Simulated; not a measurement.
BaTaCuO5:

```
Ta Ba Cu O
1.0
     3.80533    0.00000    0.00000
     0.00000    3.80533    0.00000
     0.00000    0.00000    9.17285
Ta Ba Cu O
1 1 1 5
Direct
  0.00000 0.00000 0.70839
  0.50000 0.50000 0.02930
  0.00000 0.00000 0.27531
  0.00000 0.00000 0.91230
  0.00000 0.50000 0.23567
  0.50000 0.00000 0.23567
  0.00000 0.50000 0.66361
  0.50000 0.00000 0.66361
```

The cell comes from a database or a generator and needn't be the stable form of this composition.

| Quantity | Value |
| --- | --- |
| Program | unnamed code |
| Task | single point |
| Functional | PBE |
| Potentials or basis | built-in PAW |
| Cutoff | 420 eV (not typed: the program's choice for these potentials) |
| k mesh | 7 × 7 × 3 |
| Occupations | fermi-dirac, width 0.05 eV |
| Spin | no spin polarisation |

On this cell: pressure -1.4 GPa; largest force 0.271 eV/Å; band gap on the k mesh none (metal or under the smearing width).

The same run follows on a disturbed copy (atoms moved at random, drawn with an rms of 0.05 Å):

```
Ta Ba Cu O
1.0
     3.80533    0.00000    0.00000
     0.00000    3.80533    0.00000
     0.00000    0.00000    9.17285
Ta Ba Cu O
1 1 1 5
Direct
  0.99980 0.99232 0.71204
  0.50447 0.50387 0.02879
  0.00944 0.99081 0.27525
  0.99999 0.99328 0.91152
  0.00165 0.49228 0.23984
  0.49737 0.00746 0.23662
  0.01202 0.49587 0.66602
  0.49296 0.99388 0.66659
```

Question: What does the disturbed cell give?

Answer: The energy (extrapolated to zero smearing) moves by +7.6 meV/atom; pressure -0.4 GPa; largest force 1.213 eV/Å; band gap on the k mesh none (metal or under the smearing width).

Forces in eV/Å, atoms in the order of the input:
```
Ta  -0.351  0.162 -1.149
Ba  -0.049 -0.097  0.503
Cu  -0.343  0.040  0.077
O   -0.015  0.036  1.016
O   -0.056  0.120 -0.399
O    0.417 -0.125 -0.341
O   -0.387 -0.191  0.162
O    0.785  0.055  0.130
```

Stress tensor (GPa, compression positive):
```
-0.86  0.01 -0.48
 0.01 -1.18  0.05
-0.48  0.05  0.84
```

Caveats: the run has no spin polarisation; semilocal functionals often make such compounds metallic where correlation or magnetic order opens a gap, which also shifts bond lengths.

Cost: of two timed runs behind this (PBE single point; inputs of 8 atoms), the shorter needed 4.1 s of wall time and the longer 14 s, on 4 threads of Arm Neoverse V1. Launch command: `dft run input.yaml --threads 4 --pin off --max-ram 10240MiB --backend cpu --events-out ev --progress --plain --runs-dir out`. The hosts were shared, and the program was a development build.
